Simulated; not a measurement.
# GeH₄S (triplet): a spread of methods, bases and active spaces at distance Ge1–H5 along a hydrogen transfer = 1.667 Å

Aim: run GeH₄S (triplet) at one geometry under a spread of methods, basis sets, frozen cores, active spaces and options, and see what each costs and gives.

Method: the settings change from run to run; program: unnamed code, Gaussian basis.

**1. The system**

The geometry derives from fragments relaxed apart (PBE0/def2-TZVP) and kept rigid, so it is no stationary point. A hydrogen atom is moved between rigid fragments. No spin-orbit coupling is included. The filled d shell of Ge may be among the frozen orbitals whatever the setting's name suggests; the logs give the count.

6 atoms, charge 0, spin multiplicity 3.

Atoms are counted from 1 here; the program's logs count them from 0.

Bond lengths: Ge1–H2 1.534 Å, Ge1–H3 1.534 Å, Ge1–H4 1.534 Å, Ge1–H5 1.667 Å. Angles: H2–Ge1–H3 109.5°, H2–Ge1–H4 109.5°, H2–Ge1–H5 109.5°, H3–Ge1–H4 109.5°, H3–Ge1–H5 109.5°, H4–Ge1–H5 109.5°.

**2. HF/cc-pVDZ**

File in.yaml:

```yaml
crystal:
  periodic: [false, false, false]
  atoms:
    - {symbol: Ge, position_ang: [-0.997061, 0.000000, 0.000000]}
    - {symbol: H, position_ang: [-1.508511, 1.446599, 0.000000]}
    - {symbol: H, position_ang: [-1.508511, -0.723300, 1.252792]}
    - {symbol: H, position_ang: [-1.508511, -0.723299, -1.252792]}
    - {symbol: H, position_ang: [0.669939, 0.000000, 0.000000]}
    - {symbol: S, position_ang: [2.379939, 0.000000, 0.000000]}
basis:
  gaussian: {orbitals: cc-pVDZ, fitting: {mean_field: def2-universal-jkfit}}
magnetization: {spin_polarized: false, initial_magnetization: 2}
hamiltonian: {xc: hf}
output: {orbitals: {seedname: orbitals}}
```

The run is started by

```bash
$ dft run in.yaml --threads 1 --pin off --events-out ev --progress --plain --max-ram 2393MiB
```

What it wrote:

```text
Functional definition: HF
  name "HF"
  cite "Fock, Z. Phys. 61, 126 (1930) doi:10.1007/BF01340294"
  parent pbe
  exchange = exact_x
  correlation = 0
466 factors; integrals over basis functions are off by at most 3.7e-1 eV
mean field evaluation 1: about -67349.9852 eV, gradient 1.1e1 eV
mean field evaluation 2: about -67350.7902 eV, gradient 3.8e0 eV
mean field evaluation 4: about -67350.9463 eV, gradient 6.5e-1 eV
mean field evaluation 8: about -67350.9604 eV, gradient 2.0e-5 eV
mean field evaluation 16: about -67350.9604 eV, gradient 3.4e-3 eV
mean field evaluation 32: about -67350.9604 eV, gradient 1.4e-5 eV
mean field evaluation 64: about -67350.9604 eV, gradient 1.1e-5 eV
mean field evaluation 96: about -67350.9604 eV, gradient 2.0e-3 eV
mean field -67350.96044022 eV, -2475.1021440575 hartree, gradient 5.1e-6 eV, S^2 2.000000; 3 other end points of the search recorded, 0 dependent functions left out
reference -67350.96044022 eV, -2475.1021440575 hartree; 27, 25 occupied and 38, 40 virtual orbitals, 466 factors
Total energy: -67350.96044022 eV, -2475.1021440575 hartree
```

Wall time 1.6 s (1 thread of Intel Xeon 6975P-C, shared host).

**3. BCCD on ROHF/cc-pVDZ**

Changes to in.yaml since step 2:

```diff
@@ -10,5 +10,4 @@
 basis:
-  gaussian: {orbitals: cc-pVDZ, fitting: {mean_field: def2-universal-jkfit}}
+  gaussian: {orbitals: cc-pVDZ}
 magnetization: {spin_polarized: false, initial_magnetization: 2}
-hamiltonian: {xc: hf}
-output: {orbitals: {seedname: orbitals}}
+correlation: {method: bccd, electrons: outside_noble_gas, diis_vectors: 1}
```

Same command.

What it wrote, cut to the lines that bear on the results:

```text
Functional definition: HF
  name "HF"
  cite "Fock, Z. Phys. 61, 126 (1930) doi:10.1007/BF01340294"
  parent pbe
[...]
693 factors; integrals over basis functions are off by at most 9.4e-4 eV
[...]
mean field -67350.96150711 eV, -2475.1021832651 hartree, gradient 1.8e-6 eV, S^2 2.000000; 11 other end points of the search recorded, 0 dependent functions left out
[...]
determinant -67350.96150711 eV, -2475.1021832651 hartree, with singles and doubles -67358.16545610 eV, -2475.3669235072 hartree
determinant -67349.90477864 eV, -2475.0633492100 hartree, with singles and doubles -67357.01497046 eV, -2475.3246439400 hartree
19 core orbitals not correlated: weight in the atoms' cores, before any rotation towards them, 0.999 or more for the frozen orbitals, at most 0.000 for the correlated occupied ones
reference -67350.96150711 eV, -2475.1021832651 hartree; 8, 6 occupied and 38, 40 virtual orbitals, 693 factors
second order -5.83563046 eV of doubles, -0.11359058 eV of singles
cycle   1  -7.20553664 eV  change   -1.6e-3 eV  update   4.8e-3
[...]
cycle   9  -7.20234918 eV  change   -6.7e-7 eV  update   1.3e-5
Total energy: -67358.16385630 eV, -2475.3668647157 hartree
```

Wall time 10 s (1 thread of Intel Xeon 6975P-C, shared host).

From the report: correlation -7.2023 eV; largest double amplitude 0.04.

**4. NEVPT4(SD)(2,3)/STO-3G**

Changes to in.yaml since step 3:

```diff
@@ -10,4 +10,4 @@
 basis:
-  gaussian: {orbitals: cc-pVDZ}
+  gaussian: {orbitals: STO-3G}
 magnetization: {spin_polarized: false, initial_magnetization: 2}
-correlation: {method: bccd, electrons: outside_noble_gas, diis_vectors: 1}
+correlation: {method: fic_nevpt4_sd, electrons: outside_noble_gas, active_space: {window: {electrons: 2, orbitals: 3}, states: [{multiplicity: 3, weights: [0.5, 1, 0.5]}], root: 2}}
```

Launched as before.

What it wrote, cut to the lines that bear on the results:

```text
Functional definition: HF
  name "HF"
  cite "Fock, Z. Phys. 61, 126 (1930) doi:10.1007/BF01340294"
  parent pbe
[...]
435 factors; integrals over basis functions are off by at most 5.5e-8 eV
[...]
mean field -66590.76030493 eV, -2447.1653043678 hartree, gradient 2.1e-6 eV, S^2 2.000000; 8 other end points of the search recorded, 0 dependent functions left out
reference -66590.76030493 eV, -2447.1653043678 hartree; 27, 25 occupied and 4, 6 virtual orbitals, 435 factors
state -66589.94423970 eV, -2447.1353145238 hartree
state -66578.29405348 eV, -2446.7071780770 hartree
state -66575.97897047 eV, -2446.6221003454 hartree
state -66589.94423970 eV, -2447.1353145238 hartree; corrected -66592.64779999 eV, -2447.2346685319 hartree
state -66578.29405348 eV, -2446.7071780770 hartree; corrected -66597.46071778 eV, -2447.4115399983 hartree
state -66575.97897047 eV, -2446.6221003454 hartree; corrected -66579.06623526 eV, -2446.7355552339 hartree
WARN: the results are in doubt because a perturber of the state at -66578.29405348 eV, -2446.7071780770 hartree has the amplitude 2.13; its orbitals belong in the active space
Total energy: -66579.06623526 eV, -2446.7355552339 hartree
In doubt: a perturber of the state at -66578.29405348 eV, -2446.7071780770 hartree has the amplitude 2.13; its orbitals belong in the active space
```

Run time: 1.2 s. Hardware: 1 thread of Intel Xeon 6975P-C, shared host.

From the report: 9 determinants; active occupations (of the averaged states) 0.75, 0.75, 0.50. Mind the lines of doubt at the end of the log.

**5. CCSD on ROHF/cc-pVDZ**

Changes to in.yaml since step 4:

```diff
@@ -10,4 +10,5 @@
 basis:
-  gaussian: {orbitals: STO-3G}
+  gaussian: {orbitals: cc-pVDZ}
 magnetization: {spin_polarized: false, initial_magnetization: 2}
-correlation: {method: fic_nevpt4_sd, electrons: outside_noble_gas, active_space: {window: {electrons: 2, orbitals: 3}, states: [{multiplicity: 3, weights: [0.5, 1, 0.5]}], root: 2}}
+correlation: {method: ccsd, electrons: outside_noble_gas}
+output: {forces: true}
```

Launched as before.

What it wrote, cut to the lines that bear on the results:

```text
Functional definition: HF
  name "HF"
  cite "Fock, Z. Phys. 61, 126 (1930) doi:10.1007/BF01340294"
  parent pbe
[...]
693 factors; integrals over basis functions are off by at most 9.4e-4 eV
[...]
mean field -67350.96150711 eV, -2475.1021832651 hartree, gradient 1.8e-6 eV, S^2 2.000000; 11 other end points of the search recorded, 0 dependent functions left out
[...]
determinant -67350.96150711 eV, -2475.1021832651 hartree, with singles and doubles -67358.16545610 eV, -2475.3669235072 hartree
determinant -67349.90477864 eV, -2475.0633492100 hartree, with singles and doubles -67357.01497046 eV, -2475.3246439400 hartree
19 core orbitals not correlated: weight in the atoms' cores, before any rotation towards them, 0.999 or more for the frozen orbitals, at most 0.000 for the correlated occupied ones
reference -67350.96150711 eV, -2475.1021832651 hartree; 8, 6 occupied and 38, 40 virtual orbitals, 693 factors
second order -5.83563046 eV of doubles, -0.11359058 eV of singles
cycle   1  -7.20398206 eV  change   -3.3e-5 eV  update   5.2e-4
[...]
cycle   4  -7.20410643 eV  change   5.8e-10 eV  update   1.7e-9
[...]
Total energy: -67358.16561354 eV, -2475.3669292933 hartree
Atom 0 at    -0.997061     0.000000     0.000000 Å, force     0.039230    -0.025499     0.000002 eV/Å
Atom 1 at    -1.508511     1.446599     0.000000 Å, force     0.036013     0.169698    -0.000000 eV/Å
Atom 2 at    -1.508511    -0.723300     1.252792 Å, force     0.027089    -0.075671     0.141335 eV/Å
Atom 3 at    -1.508511    -0.723299    -1.252792 Å, force     0.027089    -0.075671    -0.141336 eV/Å
Atom 4 at     0.669939     0.000000     0.000000 Å, force    -0.893915     0.001067    -0.000000 eV/Å
Atom 5 at     2.379939     0.000000     0.000000 Å, force     0.764494     0.006076    -0.000000 eV/Å
Dipole moment:    -0.241255     0.000459    -0.000000 e Å
```

It took 16 s on 1 thread of Intel Xeon 6975P-C, shared host.

From the report: correlation -7.2041 eV; T1 0.020; largest double amplitude 0.04.

**6. The runs in one table**

Where basis and cores are those of an earlier UCCSDT(Q)/cc-pVDZ run (-67358.3461 eV), and the state is the same kind, the miss against it is given. † marks a result that the program doubts.

| level | correlated | functions | energy (eV) | from UCCSDT(Q) (meV) | time |
| --- | --- | --- | --- | --- | --- |
| HF/cc-pVDZ |  | 65 | -67350.9604 | 7385.7 | 1.6 s |
| BCCD on ROHF/cc-pVDZ | outside noble gas | 65 | -67358.1639 | 182.3 | 10 s |
| NEVPT4(SD)(2,3)/STO-3G (excited root 2 of an average) † | outside noble gas | 31 | -66579.0662 |  | 1.2 s |
| CCSD on ROHF/cc-pVDZ | outside noble gas | 65 | -67358.1656 | 180.5 | 16 s |

**7. Outcome**

| quantity | value |
| --- | --- |
| runs | 4 |
| quickest | NEVPT4(SD)(2,3)/STO-3G (excited root 2 of an average) †, 1.2 s |
| slowest | CCSD on ROHF/cc-pVDZ, 16 s |

What this shows: Total energies in different bases, with other cores or another treatment of relativity can't be set against each other. CCSD on ROHF/cc-pVDZ took 13 times as long as NEVPT4(SD)(2,3)/STO-3G (excited root 2 of an average) †; the jobs differ in more than the method. Among the correlated runs with a miss given, it spans +181 to +182 meV. Hartree-Fock, CASSCF and CASCI lack dynamic correlation by design, so their misses are mostly that.
